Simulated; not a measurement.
# C2H6BCl: single points with varied inputs

Aim: run C2H6BCl under a spread of inputs, and see what each costs and gives.

Program: an electronic-structure code, Gaussian basis. Level of theory: the settings change from run to run. These are calculated values, not measurements.

## Step 1: The geometry

The structure was relaxed beforehand with PBE0-D4 in a triple-zeta def2 set.

10 atoms, charge 0, spin multiplicity 1.

Atoms are counted from 1 here; the program's logs count them from 0.

Bond lengths: B1–C2 1.555 Å, B1–H5 1.197 Å, B1–H6 1.197 Å, C2–C3 1.511 Å, C2–H7 1.095 Å, C2–H8 1.107 Å, C3–Cl4 1.790 Å, C3–H9 1.090 Å, C3–H10 1.089 Å. Angles: C2–B1–H5 119.9°, C2–B1–H6 120.9°, H5–B1–H6 119.0°, B1–C2–C3 116.8°, B1–C2–H7 112.1°, B1–C2–H8 103.3°, C3–C2–H7 110.8°, C3–C2–H8 108.6°, H7–C2–H8 104.1°, C2–C3–Cl4 110.4°, C2–C3–H9 111.6°, C2–C3–H10 113.1°, Cl4–C3–H9 106.2°, Cl4–C3–H10 106.0°, H9–C3–H10 109.1°.

## Step 2: BHLYP/def2-mTZVP

This run has D3(BJ) with three-body dispersion.

Contents of in.yaml:

```yaml
crystal:
  periodic: [false, false, false]
  atoms:
    - {symbol: B, position_ang: [-1.203200, 0.752399, -0.289164]}
    - {symbol: C, position_ang: [-0.306736, -0.506365, -0.115905]}
    - {symbol: C, position_ang: [1.098289, -0.277153, 0.390005]}
    - {symbol: Cl, position_ang: [2.050328, 0.651436, -0.808305]}
    - {symbol: H, position_ang: [-2.230631, 0.674554, -0.897787]}
    - {symbol: H, position_ang: [-0.919468, 1.787575, 0.241421]}
    - {symbol: H, position_ang: [-0.300219, -1.133527, -1.013538]}
    - {symbol: H, position_ang: [-0.857027, -1.110114, 0.631104]}
    - {symbol: H, position_ang: [1.104439, 0.312949, 1.306156]}
    - {symbol: H, position_ang: [1.647423, -1.202853, 0.558813]}
basis:
  gaussian: {orbitals: def2-mTZVP}
hamiltonian: {xc: {name: BHLYP}, dispersion: d3bjatm}
output: {forces: true}
```

On the command line:

```bash
$ dft run in.yaml --threads 2 --pin off --events-out ev --progress --plain --max-ram 4352MiB
```

The log of the run, shortened:

```text
Functional definition: BHLYP
  name "BHLYP"
  cite "Becke, J. Chem. Phys. 98, 1372 (1993) doi:10.1063/1.464304"
  cite "Becke, Phys. Rev. A 38, 3098 (1988) doi:10.1103/PhysRevA.38.3098"
  cite "Lee, Yang & Parr, Phys. Rev. B 37, 785 (1988) doi:10.1103/PhysRevB.37.785"
[...]
930 factors; integrals over basis functions are off by at most 1.1e-3 eV
[...]
mean field -15369.51335281 eV, -564.8191978856 hartree, gradient 6.2e-5 eV, S^2 0.000000; 0 other end points of the search recorded, 0 dependent functions left out
[...]
reference -15369.51353730 eV, -564.8192046652 hartree; 20, 20 occupied and 77, 77 virtual orbitals, 930 factors
Total energy: -15369.77418699 eV, -564.8287833649 hartree
Atom 0 at    -1.203200     0.752399    -0.289164 Å, force    -0.151477     0.271869    -0.053101 eV/Å
Atom 1 at    -0.306736    -0.506365    -0.115905 Å, force    -0.167805    -0.297311     0.013319 eV/Å
Atom 2 at     1.098289    -0.277153     0.390005 Å, force    -0.114270    -0.330839     0.583315 eV/Å
Atom 3 at     2.050328     0.651436    -0.808305 Å, force     0.249276     0.240088    -0.314667 eV/Å
Atom 4 at    -2.230631     0.674554    -0.897787 Å, force     0.281202     0.023325     0.168388 eV/Å
Atom 5 at    -0.919468     1.787575     0.241421 Å, force    -0.090344    -0.288366    -0.144936 eV/Å
Atom 6 at    -0.300219    -1.133527    -1.013538 Å, force     0.031402     0.187069     0.248627 eV/Å
Atom 7 at    -0.857027    -1.110114     0.631104 Å, force     0.194559     0.116876    -0.167954 eV/Å
Atom 8 at     1.104439     0.312949     1.306156 Å, force    -0.014032    -0.226535    -0.294287 eV/Å
Atom 9 at     1.647423    -1.202853     0.558813 Å, force    -0.218510     0.303824    -0.038705 eV/Å
Dipole moment:    -0.232503    -0.321347     0.294154 e Å
```

It took 1.6 s on 2 threads of Arm Neoverse V2, shared host.

Largest force 0.680 eV/Å, dipole 2.37 D.

## Step 3: CCSD(T)/6-31++G**

Set apart from the defaults: charge -1, multiplicity 2, a point charge of 0.50 e beside it.

in.yaml, as its differences from that of step 2:

```diff
@@ -14,4 +14,6 @@
 basis:
-  gaussian: {orbitals: def2-mTZVP}
-hamiltonian: {xc: {name: BHLYP}, dispersion: d3bjatm}
-output: {forces: true}
+  gaussian: {orbitals: "6-31++G**", point_charges: [{charge: 0.50, position_ang: [6.028, 0.364, -0.566]}]}
+total_charge: -1
+magnetization: {spin_polarized: true, initial_magnetization: 1}
+hamiltonian: {xc: {name: HF}}
+correlation: {method: ccsd_t}
```

Same command.

The log of the run, shortened:

```text
Functional definition: HF
  name "HF"
  cite "Fock, Z. Phys. 61, 126 (1930) doi:10.1007/BF01340294"
  parent pbe
[...]
1040 factors; integrals over basis functions are off by at most 1.1e-3 eV
[...]
mean field -15331.01265335 eV, -563.4043232770 hartree, gradient 5.0e-6 eV, S^2 0.750265; 16 other end points of the search recorded, 0 dependent functions left out
determinant -15331.01265335 eV, -563.4043232770 hartree, with singles and doubles -15346.38815031 eV, -563.9693623682 hartree
determinant -15330.51670996 eV, -563.3860976936 hartree, with singles and doubles -15346.19311173 eV, -563.9621948328 hartree
determinant -15330.19032011 eV, -563.3741030880 hartree, with singles and doubles -15345.57157100 eV, -563.9393536323 hartree
determinant -15329.98271269 eV, -563.3664736559 hartree, with singles and doubles -15345.62864390 eV, -563.9414510227 hartree
determinant -15329.94488322 eV, -563.3650834484 hartree, with singles and doubles -15345.36043025 eV, -563.9315943529 hartree
determinant -15329.57637027 eV, -563.3515408473 hartree, with singles and doubles -15344.95464246 eV, -563.9166819264 hartree
determinant -15331.01265335 eV, -563.4043232770 hartree, with singles and doubles -15346.37107489 eV, -563.9687348582 hartree
determinant -15330.51670996 eV, -563.3860976936 hartree, with singles and doubles -15346.17579901 eV, -563.9615586020 hartree
8 core orbitals not correlated: weight in the atoms' cores, before any rotation towards them, 1.000 or more for the frozen orbitals, at most 0.000 for the correlated occupied ones
reference -15331.01265335 eV, -563.4043232770 hartree; 13, 12 occupied and 95, 96 virtual orbitals, 1040 factors
second order -13.92387409 eV of doubles, -0.00000000 eV of singles
cycle   1  -15.35842119 eV  change    3.5e-7 eV  update   4.5e-6
perturbative correction -0.45998876 eV, -0.0169042750 hartree
Total energy: -15346.83106329 eV, -563.9856391203 hartree
```

Wall time 2.6 min (2 threads of Arm Neoverse V2, shared host); peak memory 1.3 GiB.

⟨S²⟩ 0.750, T1 0.039.

## Step 4: r2SCAN/def2-SVPD

Set apart from the defaults: atoms shaken by 0.15 Å, rVV10 dispersion, the search for lower states set to light.

Contents of in.yaml:

```yaml
crystal:
  periodic: [false, false, false]
  atoms:
    - {symbol: B, position_ang: [-1.257644, 0.649997, -0.241746]}
    - {symbol: C, position_ang: [-0.330439, -0.776449, -0.072116]}
    - {symbol: C, position_ang: [1.110274, -0.398076, 0.417808]}
    - {symbol: Cl, position_ang: [2.114292, 0.435745, -0.596012]}
    - {symbol: H, position_ang: [-2.234203, 0.691955, -0.699726]}
    - {symbol: H, position_ang: [-0.876118, 1.848503, 0.392440]}
    - {symbol: H, position_ang: [-0.591053, -1.128740, -1.183596]}
    - {symbol: H, position_ang: [-0.934910, -0.882375, 0.435702]}
    - {symbol: H, position_ang: [1.231620, -0.023864, 0.960450]}
    - {symbol: H, position_ang: [1.641416, -0.829437, 0.486868]}
basis:
  gaussian: {orbitals: def2-SVPD}
hamiltonian: {xc: {name: r2SCAN}, dispersion: rvv10}
scf: {lower_state_search: light}
```

The command is unchanged.

The log of the run, shortened:

```text
Functional definition: r2SCAN+rVV10
  name "r2SCAN+rVV10"
  cite "Furness, Kaplan, Ning, Perdew & Sun, J. Phys. Chem. Lett. 11, 8208 (2020) doi:10.1021/acs.jpclett.0c02405"
  cite "Furness, Kaplan, Ning, Perdew & Sun, J. Phys. Chem. Lett. 11, 9248 (2020) doi:10.1021/acs.jpclett.0c03077"
  cite "Vydrov & Van Voorhis, J. Chem. Phys. 133, 244103 (2010) doi:10.1063/1.3521275"
  cite "Sabatini, Gorni & de Gironcoli, Phys. Rev. B 87, 041108(R) (2013) doi:10.1103/PhysRevB.87.041108"
  cite "Ning et al., Phys. Rev. B 106, 075422 (2022) doi:10.1103/PhysRevB.106.075422"
  parent "r2scan"
[...]
1157 factors; their error is unknown
[...]
mean field -15339.04303102 eV, -563.6994342131 hartree, gradient 5.6e-5 eV, S^2 0.000000; 0 other end points of the search recorded, 0 dependent functions left out
reference -15339.04304925 eV, -563.6994348831 hartree; 20, 20 occupied and 115, 115 virtual orbitals, 1157 factors
Total energy: -15339.04304925 eV, -563.6994348831 hartree
```

Wall time 5.5 s (2 threads of Arm Neoverse V2, shared host).

## Step 5: r2SCAN50/def2-TZVPP

Set apart from the defaults: unrestricted orbitals, density fitting with cc-pVTZ-jkfit, D3(BJ) dispersion, relativity set to none.

Contents of in.yaml:

```yaml
crystal:
  periodic: [false, false, false]
  atoms:
    - {symbol: B, position_ang: [-1.203200, 0.752399, -0.289164]}
    - {symbol: C, position_ang: [-0.306736, -0.506365, -0.115905]}
    - {symbol: C, position_ang: [1.098289, -0.277153, 0.390005]}
    - {symbol: Cl, position_ang: [2.050328, 0.651436, -0.808305]}
    - {symbol: H, position_ang: [-2.230631, 0.674554, -0.897787]}
    - {symbol: H, position_ang: [-0.919468, 1.787575, 0.241421]}
    - {symbol: H, position_ang: [-0.300219, -1.133527, -1.013538]}
    - {symbol: H, position_ang: [-0.857027, -1.110114, 0.631104]}
    - {symbol: H, position_ang: [1.104439, 0.312949, 1.306156]}
    - {symbol: H, position_ang: [1.647423, -1.202853, 0.558813]}
basis:
  gaussian: {orbitals: def2-TZVPP, fitting: {mean_field: cc-pVTZ-jkfit}}
magnetization: {spin_polarized: true, initial_magnetization: 0}
hamiltonian: {xc: {name: r2SCAN50}, dispersion: d3bj, pseudopotentials: {relativity: none}}
output: {forces: true}
```

Launched as before.

The log of the run, shortened:

```text
Warning: the engine holds no damping parameters fitted to this dispersion correction and functional, so the run takes those fitted to r2scan50 beside the three-body term, which d3bj leaves out (hamiltonian.dispersion, under Limitations)
Functional definition: r2SCAN50
  name "r2SCAN50"
  cite "Bursch, Neugebauer, Ehlert & Grimme, J. Chem. Phys. 156, 134105 (2022) doi:10.1063/5.0086040"
  cite "Furness, Kaplan, Ning, Perdew & Sun, J. Phys. Chem. Lett. 11, 8208 (2020) doi:10.1021/acs.jpclett.0c02405"
  cite "Furness, Kaplan, Ning, Perdew & Sun, J. Phys. Chem. Lett. 11, 9248 (2020) doi:10.1021/acs.jpclett.0c03077"
  parent r2scan
[...]
538 factors; integrals over basis functions are off by at most 1.4e0 eV
[...]
mean field -15368.55077060 eV, -564.7838236416 hartree, gradient 3.6e-5 eV, S^2 0.000000; 0 other end points of the search recorded, 0 dependent functions left out
[...]
reference -15368.55077885 eV, -564.7838239447 hartree; 20, 20 occupied and 199, 199 virtual orbitals, 538 factors
Total energy: -15368.61822250 eV, -564.7863024533 hartree
Atom 0 at    -1.203200     0.752399    -0.289164 Å, force    -0.042168     0.073499    -0.007789 eV/Å
Atom 1 at    -0.306736    -0.506365    -0.115905 Å, force    -0.007725    -0.239622     0.005197 eV/Å
Atom 2 at     1.098289    -0.277153     0.390005 Å, force     0.060778    -0.014222     0.095647 eV/Å
Atom 3 at     2.050328     0.651436    -0.808305 Å, force    -0.182783    -0.160311     0.203582 eV/Å
Atom 4 at    -2.230631     0.674554    -0.897787 Å, force     0.203824     0.011027     0.119218 eV/Å
Atom 5 at    -0.919468     1.787575     0.241421 Å, force    -0.047318    -0.200893    -0.098661 eV/Å
Atom 6 at    -0.300219    -1.133527    -1.013538 Å, force     0.015638     0.213637     0.271932 eV/Å
Atom 7 at    -0.857027    -1.110114     0.631104 Å, force     0.181916     0.186591    -0.205998 eV/Å
Atom 8 at     1.104439     0.312949     1.306156 Å, force     0.001254    -0.182393    -0.312104 eV/Å
Atom 9 at     1.647423    -1.202853     0.558813 Å, force    -0.183415     0.312686    -0.071023 eV/Å
Dipole moment:    -0.216291    -0.320818     0.283101 e Å
```

It took 7.5 s on 2 threads of Arm Neoverse V2, shared host; peak memory 0.44 GiB.

Largest force 0.369 eV/Å, dipole 2.30 D, ⟨S²⟩ 0.000.

[end of part 1 of 2]
